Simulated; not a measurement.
# CdTe: H on a Te site

Aim: put H on a Te site into a supercell of CdTe (P3_121 host), relax it, and see where its spin, its levels and any extra charge sit.

Computed with an electronic-structure code (DFT PBE, scalar-relativistic, plane waves, PAW, unless a step's input says otherwise).

### Step 1. The system as given

Symmetry: P3_121, No. 152, trigonal system. The conventional cell has a = 4.624 Å, b = 4.624 Å, c = 10.500 Å, α = 90.00°, β = 90.00°, γ = 120.00°. Cd (site symmetry 2) is surrounded by 4 Te at 2.89 to 2.91 Å. Around Te (site symmetry 2) lie 4 Cd at 2.89 to 2.91 Å.

As a file:

```cif
data_structure
_symmetry_space_group_name_H-M 'P3_121'
_symmetry_Int_Tables_number 152
_cell_length_a 4.6240
_cell_length_b 4.6240
_cell_length_c 10.5001
_cell_angle_alpha 90.000
_cell_angle_beta 90.000
_cell_angle_gamma 120.000
_cell_volume 194.43
loop_
_atom_site_label
_atom_site_type_symbol
_atom_site_symmetry_multiplicity
_atom_site_Wyckoff_symbol
_atom_site_fract_x
_atom_site_fract_y
_atom_site_fract_z
_atom_site_occupancy
Cd1 Cd 3 a 0.50612 0.50612 0.00000 1
Te1 Te 3 b 0.50264 0.50264 0.50000 1
```

The runs take a perfect supercell of 54 atoms; the defect goes to fractional position (0.168, 0.000, 0.833).

### Step 2. The perfect supercell

File input.yaml:

```yaml
crystal:
  lattice:
    - [13.872079, 0.0, 0.0]
    - [-6.936039, 12.013573, 0.0]
    - [0.0, 0.0, 10.500072]
  atoms:
    - { symbol: Cd, position: [0.168706, 0.0, 0.333333] }
    - { symbol: Cd, position: [0.168706, 0.333333, 0.333333] }
    - { symbol: Cd, position: [0.168706, 0.666667, 0.333333] }
    - { symbol: Cd, position: [0.502039, 0.0, 0.333333] }
    - { symbol: Cd, position: [0.502039, 0.333333, 0.333333] }
    - { symbol: Cd, position: [0.502039, 0.666667, 0.333333] }
    - { symbol: Cd, position: [0.835372, 0.0, 0.333333] }
    - { symbol: Cd, position: [0.835372, 0.333333, 0.333333] }
    - { symbol: Cd, position: [0.835372, 0.666667, 0.333333] }
    - { symbol: Cd, position: [0.0, 0.168706, 0.666667] }
    - { symbol: Cd, position: [0.0, 0.502039, 0.666667] }
    - { symbol: Cd, position: [0.0, 0.835372, 0.666667] }
    - { symbol: Cd, position: [0.333333, 0.168706, 0.666667] }
    - { symbol: Cd, position: [0.333333, 0.502039, 0.666667] }
    - { symbol: Cd, position: [0.333333, 0.835372, 0.666667] }
    - { symbol: Cd, position: [0.666667, 0.168706, 0.666667] }
    - { symbol: Cd, position: [0.666667, 0.502039, 0.666667] }
    - { symbol: Cd, position: [0.666667, 0.835372, 0.666667] }
    - { symbol: Cd, position: [0.164628, 0.164628, 0.0] }
    - { symbol: Cd, position: [0.164628, 0.497961, 0.0] }
    - { symbol: Cd, position: [0.164628, 0.831294, 0.0] }
    - { symbol: Cd, position: [0.497961, 0.164628, 0.0] }
    - { symbol: Cd, position: [0.497961, 0.497961, 0.0] }
    - { symbol: Cd, position: [0.497961, 0.831294, 0.0] }
    - { symbol: Cd, position: [0.831294, 0.164628, 0.0] }
    - { symbol: Cd, position: [0.831294, 0.497961, 0.0] }
    - { symbol: Cd, position: [0.831294, 0.831294, 0.0] }
    - { symbol: Te, position: [0.167548, 0.0, 0.833333] }
    - { symbol: Te, position: [0.167548, 0.333333, 0.833333] }
    - { symbol: Te, position: [0.167548, 0.666667, 0.833333] }
    - { symbol: Te, position: [0.500881, 0.0, 0.833333] }
    - { symbol: Te, position: [0.500881, 0.333333, 0.833333] }
    - { symbol: Te, position: [0.500881, 0.666667, 0.833333] }
    - { symbol: Te, position: [0.834214, 0.0, 0.833333] }
    - { symbol: Te, position: [0.834214, 0.333333, 0.833333] }
    - { symbol: Te, position: [0.834214, 0.666667, 0.833333] }
    - { symbol: Te, position: [0.0, 0.167548, 0.166667] }
    - { symbol: Te, position: [0.0, 0.500881, 0.166667] }
    - { symbol: Te, position: [0.0, 0.834214, 0.166667] }
    - { symbol: Te, position: [0.333333, 0.167548, 0.166667] }
    - { symbol: Te, position: [0.333333, 0.500881, 0.166667] }
    - { symbol: Te, position: [0.333333, 0.834214, 0.166667] }
    - { symbol: Te, position: [0.666667, 0.167548, 0.166667] }
    - { symbol: Te, position: [0.666667, 0.500881, 0.166667] }
    - { symbol: Te, position: [0.666667, 0.834214, 0.166667] }
    - { symbol: Te, position: [0.165786, 0.165786, 0.5] }
    - { symbol: Te, position: [0.165786, 0.499119, 0.5] }
    - { symbol: Te, position: [0.165786, 0.832452, 0.5] }
    - { symbol: Te, position: [0.499119, 0.165786, 0.5] }
    - { symbol: Te, position: [0.499119, 0.499119, 0.5] }
    - { symbol: Te, position: [0.499119, 0.832452, 0.5] }
    - { symbol: Te, position: [0.832452, 0.165786, 0.5] }
    - { symbol: Te, position: [0.832452, 0.499119, 0.5] }
    - { symbol: Te, position: [0.832452, 0.832452, 0.5] }
basis:
  ecutwfc: 420
  fft_grid_basis: typed
kpoints:
  mp_grid: { grid: [3, 3, 1] }
hamiltonian:
  xc: pbe
  pseudopotentials: { kind: paw }
scf:
  occupations: { method: gaussian, width: 0.05 }
output:
  forces: true
  stress: false
  eigenvalues: true
  bader: false
  write_density: true
  volumetric_format: npy
```

Started as:

```sh
$ dft run input.yaml --threads 8 --pin off --max-ram 16384MiB --backend cpu --events-out ev --progress --plain --runs-dir out
```

The log of the run (excerpt; [...] marks lines left out):

```text
Warning: the atoms were moved onto the symmetric positions of the space group found under crystal.symmetry.tolerance 1.0e-5 (fractional; no operation is sought that the atoms, as they stand in a round, miss by more than twice it, and no atom is moved by as much as it), and the run uses [...]
Warning: RAYON_NUM_THREADS=8 ignored (pool sized by the plan → 8); use --threads N
[...]
Pseudopotentials: kind: paw
Pseudopotential: Cd, paw, valence charge 20, recommended cutoff 420 eV (normal), Cd.paw
Pseudopotential: Te, paw, valence charge 16, recommended cutoff 420 eV (normal), Te.paw
Functional definition: PBE
[...]
Crystal: 54 atoms, lattice volume = 1749.871 Å³
Basis set: ecut = 420 eV, 34145 PW (Γ), exchange–correlation on 192×192×144 points (8 copies of the dense FFT grid, shifted against one another)
[...]
SCF iter   7: F=-411347.693443 eV  HF=-411347.693443 eV  |F-HF|=1.34e-9  |Δ(HF+E_count)|=   8.35e-8  Δρ=5.52e-7  dr2=4.82e-9  ethr=1.03e-11  ⟨swp⟩=12.0  Hψ=7509  notcnv=0
[...]
SCF converged after 7 iterations
Free energy (F): -411347.693443 eV
[...]
E sigma→0 (E₀):  -411347.687717 eV
Entropy (-TS):   -0.011451 eV (-0.212 meV/atom)
Fermi energy:    8.224600 eV
[...]
--- Forces (eV/Å), atoms counted from 1 ---
  atom   1  Cd    -0.00152251     0.00000000     0.00000000
  atom   2  Cd    -0.00152251     0.00000000     0.00000000
  atom   3  Cd    -0.00152251     0.00000000    -0.00000000
  atom   4  Cd    -0.00152251     0.00000000    -0.00000000
  atom   5  Cd    -0.00152251     0.00000000    -0.00000000
  atom   6  Cd    -0.00152251     0.00000000     0.00000000
  atom   7  Cd    -0.00152251     0.00000000     0.00000000
  atom   8  Cd    -0.00152251     0.00000000     0.00000000
[...]
--- Band table (eV) ---
[...]
```

Run time: 28 s. Hardware: 8 threads of Intel Xeon 6975P-C (Granite Rapids), shared host; peak memory 9.8 GiB.

### Step 3. Relaxing the defect cell


input.yaml: that of step 2 with these lines changed.

```diff
@@ -17,4 +17,4 @@
     - { symbol: Cd, position: [0.0, 0.502039, 0.666667] }
-    - { symbol: Cd, position: [0.0, 0.835372, 0.666667] }
-    - { symbol: Cd, position: [0.333333, 0.168706, 0.666667] }
+    - { symbol: Cd, position: [0.0007716446, 0.8326586661, 0.6681051126], spin: 0.5 }
+    - { symbol: Cd, position: [0.3324514327, 0.1634951182, 0.6647030708], spin: 0.5 }
     - { symbol: Cd, position: [0.333333, 0.502039, 0.666667] }
@@ -24,5 +24,5 @@
     - { symbol: Cd, position: [0.666667, 0.835372, 0.666667] }
-    - { symbol: Cd, position: [0.164628, 0.164628, 0.0] }
+    - { symbol: Cd, position: [0.1636682577, 0.1653751624, 0.0031639309], spin: 0.5 }
     - { symbol: Cd, position: [0.164628, 0.497961, 0.0] }
-    - { symbol: Cd, position: [0.164628, 0.831294, 0.0] }
+    - { symbol: Cd, position: [0.1656427076, 0.8311082805, 0.0090652576], spin: 0.5 }
     - { symbol: Cd, position: [0.497961, 0.164628, 0.0] }
@@ -33,3 +33,3 @@
     - { symbol: Cd, position: [0.831294, 0.831294, 0.0] }
-    - { symbol: Te, position: [0.167548, 0.0, 0.833333] }
+    - { symbol: H, position: [0.1725096385, 0.0019805587, 0.8332599973], spin: 0.5 }
     - { symbol: Te, position: [0.167548, 0.333333, 0.833333] }
@@ -60,2 +60,4 @@
     - { symbol: Te, position: [0.832452, 0.832452, 0.5] }
+magnetization:
+  spin_polarized: true
 basis:
@@ -73,5 +75,10 @@
   stress: false
-  eigenvalues: true
+  eigenvalues: false
   bader: false
-  write_density: true
+  write_density: false
   volumetric_format: npy
+  populations: true
+relax:
+  adjacent_minimum: "off"
+  max_steps: 30
+  f_tol: 0.05
```

Started as:

```sh
$ dft run input.yaml --threads 8 --pin off --max-ram 16384MiB --backend cpu --events-out ev --progress --plain --runs-dir out
```

The log of the run:

```text
settings of this run that can trade accuracy for cost: output.eigenvalues: false. Do not mix this run's numbers with those of runs without the same settings; the input reference describes each key
Warning: RAYON_NUM_THREADS=8 ignored (pool sized by the plan → 8); use --threads N
Engine: dft, x86_64-unknown-linux-gnu
[... 2 set-up lines as earlier in the session ...]
Pseudopotential: H, paw, valence charge 1, recommended cutoff 420 eV (normal), H.paw
[... 2 set-up lines as earlier in the session ...]
  parameter kappa = 0.804
  parameter beta = 0.06672455060314922
  exchange = pbe_x(kappa = kappa, mu = beta*pi^2/3)
  correlation = pbe_c(beta = beta)
Crystal: 54 atoms, lattice volume = 1749.871 Å³
Basis set: ecut = 420 eV, 34145 PW (Γ), exchange–correlation on 192×192×144 points (8 copies of the dense FFT grid, shifted against one another)
Bands: 576, of which v1, the nominal top of the filled ones, is band 479 counted from 1 (478 counted from 0)
Symmetry: 1 space group operations
Space group: P1 (ITA 1), of the structure as read, at distance tolerance 1.2e-4 Å
Magnetic group: BNS 1.1 (UNI 1), of the structure as read, at distance tolerance 1.2e-4 Å
k-points: 5 of 9 (time reversal used)
Non-local potential: Cd, projectors of the file, l = 0: 3, l = 1: 2, l = 2: 2, l = 3: 1
Non-local potential: H, projectors of the file, l = 0: 2, l = 1: 1
Non-local potential: Te, projectors of the file, l = 0: 2, l = 1: 2, l = 2: 2, l = 3: 2
PAW form: soft (Blöchl's): semilocal exchange-correlation on the pseudo side does not see the compensation charge
PAW one-centre angular grid: Cd, 590 points (default); XC on 64 Gauss nodes
PAW one-centre angular grid: H, 110 points (default); XC on 64 Gauss nodes
PAW one-centre angular grid: Te, 590 points (default); XC on 64 Gauss nodes
Starting moments: Σ|m| = 2.5 μB on 5 of 54 sites
Initial wavefunctions: pseudopotential atomic-orbital guess
Functional: x = pbe(κ = 0.804, μ = 0.2195149727645171), c = pbe(β = 0.06672455060314922)
iter 1 solved again at ethr=2.51e-3 eV; its pass at ethr=3.10e-3 eV (dr2=2.40e1 eV) is discarded
SCF iter   1: F=—  HF=-404387.645214 eV  |F-HF|=—  |Δ(HF+E_count)|=         —  Δρ=1.53e-2 (↑1.53e-2 ↓1.36e-2)  dr2=2.42e1  dr2_m=8.79e-1  M=0.238 μB ∫|m|=0.440 μB  β_m=0.30  ethr=2.51e-3  ⟨swp⟩=4.0  Hψ=27841  notcnv=0
preconditioner: auto → Kerker (q_TF=auto, 2.467 Å⁻¹)  [metal: Δε(μ)=0.048 eV  Ē_g=10.425 eV  σ=0.050 eV  W_gap=0.47  n_scr=440 (ndim 8)  ℏωp=19.5 eV  f_vac=0.052  D(μ)=7.66/eV (n_scr^D=20)]
spin=Collinear: Kerker preconditioning applied to the charge; magnetization (m = ρ↑ − ρ↓) channel mixes plain (no charge-response kernel on spin).
SCF iter   2: F=—  HF=-404384.638305 eV  |F-HF|=—  |Δ(HF+E_count)|=    3.01e0  Δρ=1.13e-2 (↑1.13e-2 ↓1.04e-2)  dr2=1.44e1  dr2_m=4.52e-1  M=0.182 μB ∫|m|=0.343 μB  β_m=0.30  ethr=2.51e-3  ⟨swp⟩=2.0  Hψ=6420  notcnv=0
SCF iter   3: F=—  HF=-404380.465787 eV  |F-HF|=—  |Δ(HF+E_count)|=    4.17e0  Δρ=6.38e-3 (↑5.50e-3 ↓6.38e-3)  dr2=8.88e-1  dr2_m=2.38e-1  M=0.151 μB ∫|m|=0.290 μB  β_m=0.30  ethr=1.51e-3  ⟨swp⟩=3.0  Hψ=8745  notcnv=0  defer=923
SCF iter   4: F=—  HF=-404380.427695 eV  |F-HF|=—  |Δ(HF+E_count)|=   3.81e-2  Δρ=3.20e-3 (↑3.20e-3 ↓3.09e-3)  dr2=2.13e-1  dr2_m=1.23e-1  M=0.117 μB ∫|m|=0.232 μB  β_m=0.30  ethr=9.28e-5  ⟨swp⟩=2.2  Hψ=11217  notcnv=0  defer=913
SCF iter   5: F=—  HF=-404380.468649 eV  |F-HF|=—  |Δ(HF+E_count)|=   4.10e-2  Δρ=2.30e-3 (↑2.30e-3 ↓2.06e-3)  dr2=5.16e-2  dr2_m=6.46e-2  M=0.092 μB ∫|m|=0.191 μB  β_m=0.30  ethr=2.22e-5  ⟨swp⟩=2.0  Hψ=5645  notcnv=0  defer=913
SCF iter   6: F=—  HF=-404380.508319 eV  |F-HF|=—  |Δ(HF+E_count)|=   3.97e-2  Δρ=1.57e-3 (↑1.39e-3 ↓1.57e-3)  dr2=1.12e-2  dr2_m=3.40e-2  M=0.072 μB ∫|m|=0.154 μB  β_m=0.30  ethr=5.39e-6  ⟨swp⟩=2.0  Hψ=7081  notcnv=0  defer=913
[... 133 lines left out ...]
    - { symbol: H, position: [0.216529341921346, 0.09691668536889407, 0.8326978913757344] }
    - { symbol: Te, position: [0.1646678908427668, 0.33607922041562976, 0.8277709625869741] }
    - { symbol: Te, position: [0.164459740593773, 0.6642935793833458, 0.8305967394665823] }
    - { symbol: Te, position: [0.5033918066258939, 0.00240453019282061, 0.8368983181992908] }
    - { symbol: Te, position: [0.5055397742475377, 0.33699825716795995, 0.8378301144879581] }
    - { symbol: Te, position: [0.49986502290128954, 0.6668333901044802, 0.8341325397239763] }
    - { symbol: Te, position: [0.8332576845475922, 0.0026732747131064257, 0.8306193885276273] }
    - { symbol: Te, position: [0.8296380448580025, 0.32519897925209307, 0.8333885637465568] }
    - { symbol: Te, position: [0.8332329666757601, 0.6640622353714549, 0.8373106345341857] }
    - { symbol: Te, position: [0.012318967206400258, 0.15934832594317871, 0.15546424647920193] }
    - { symbol: Te, position: [0.0062673616589762615, 0.5091854512130835, 0.16395905616869735] }
    - { symbol: Te, position: [-0.0008966982365907206, 0.8411944844277021, 0.16331181877482726] }
    - { symbol: Te, position: [0.3325385693940867, 0.1636808117296777, 0.16224643365834096] }
    - { symbol: Te, position: [0.3344935743645245, 0.5010521068350777, 0.16851494140004544] }
    - { symbol: Te, position: [0.3369345489934063, 0.8364288192252488, 0.1725690989380437] }
    - { symbol: Te, position: [0.6698992917437814, 0.17062848820149368, 0.1720276326455068] }
    - { symbol: Te, position: [0.6642368554811193, 0.4932334264806945, 0.1678206540645572] }
    - { symbol: Te, position: [0.6680669729791497, 0.8349889865345597, 0.16470216062402182] }
    - { symbol: Te, position: [0.16598664711083727, 0.1644811477556302, 0.5040086716504731] }
    - { symbol: Te, position: [0.1630516047104636, 0.4930014097734316, 0.5009759280699242] }
    - { symbol: Te, position: [0.17459033480402733, 0.8403851028818816, 0.5032927438607584] }
    - { symbol: Te, position: [0.48201249684630276, 0.16051208418100912, 0.5118234416154284] }
    - { symbol: Te, position: [0.5006492975741801, 0.5015376520478667, 0.4981630842984411] }
    - { symbol: Te, position: [0.4998088426605196, 0.8346653256832428, 0.5024586331225505] }
    - { symbol: Te, position: [0.8344517533040253, 0.1712195327130869, 0.4945908014622337] }
    - { symbol: Te, position: [0.8379609692351182, 0.5102947467856171, 0.5018266891547389] }
    - { symbol: Te, position: [0.8307609299004683, 0.8355450904033096, 0.49510648653174594] }
--- Löwdin populations: 54 sites ---
  site symbol       q [e]    m [muB]
     0     Cd     18.9153     0.0000
     1     Cd     18.9156     0.0000
     2     Cd     18.9223    -0.0000
     3     Cd     18.9258     0.0000
     4     Cd     18.9153     0.0000
     5     Cd     18.9205     0.0000
     6     Cd     18.9256     0.0000
     7     Cd     18.9368     0.0000
     8     Cd     18.9196    -0.0000
     9     Cd     18.9142     0.0000
    10     Cd     18.9197     0.0000
    11     Cd     18.9424    -0.0000
    12     Cd     18.8829     0.0000
    13     Cd     18.9102     0.0000
    14     Cd     18.9220     0.0000
    15     Cd     18.9168     0.0000
    16     Cd     18.9156     0.0000
    17     Cd     18.9111     0.0000
    18     Cd     18.8860     0.0000
    19     Cd     18.9158     0.0000
    20     Cd     18.9381    -0.0000
    21     Cd     18.9142     0.0000
    22     Cd     18.9115     0.0000
    23     Cd     18.9114     0.0000
    24     Cd     18.9175     0.0000
    25     Cd     18.9207    -0.0000
    26     Cd     18.9209     0.0000
    27      H      1.5179    -0.0000
    28     Te     16.8994     0.0000
    29     Te     16.8733     0.0000
    30     Te     16.8892     0.0000
    31     Te     16.9030    -0.0000
    32     Te     16.8951    -0.0000
    33     Te     16.8889     0.0000
    34     Te     16.8700    -0.0000
    35     Te     16.8754     0.0000
    36     Te     16.8762     0.0000
    37     Te     16.9437    -0.0000
    38     Te     16.8594    -0.0000
    39     Te     16.8752    -0.0000
    40     Te     16.8850    -0.0000
    41     Te     16.9060     0.0000
    42     Te     16.8781     0.0000
    43     Te     16.8688     0.0000
    44     Te     16.8924     0.0000
    45     Te     16.8788    -0.0000
    46     Te     16.8666     0.0000
    47     Te     16.8615    -0.0000
    48     Te     16.8786    -0.0000
    49     Te     16.8819    -0.0000
    50     Te     16.8934     0.0000
    51     Te     16.8811     0.0000
    52     Te     16.9367    -0.0000
    53     Te     16.9103     0.0000
  spilling = 0.005900 (of n_electrons = 957.000000)
settings of this run that can trade accuracy for cost: output.eigenvalues: false. Do not mix this run's numbers with those of runs without the same settings; the input reference describes each key
```

Run time: 22 min. Hardware: 8 threads of Intel Xeon 6975P-C (Granite Rapids), shared host; peak memory 12 GiB.

| step | energy from step 1 (eV) | largest force component (eV/Å) |
| --- | --- | --- |
| 1 | 0.000 | 0.350 |
| 2 | -0.218 | 0.180 |
| 3 | -0.334 | 0.303 |
| 4 | -0.496 | 0.456 |
| 5 | -0.644 | 0.245 |
| 6 | -0.756 | 0.327 |
| 7 | -0.879 | 0.218 |
| 8 | -1.002 | 0.210 |
| 9 | -1.113 | 0.158 |
| 10 | -1.193 | 0.109 |
| 11 | -1.235 | 0.093 |
| 12 | -1.236 | 0.083 |
| 13 | -1.250 | 0.035 |
| 14 | -1.250 | 0.035 |

(Part 1 of 3 ends here.)
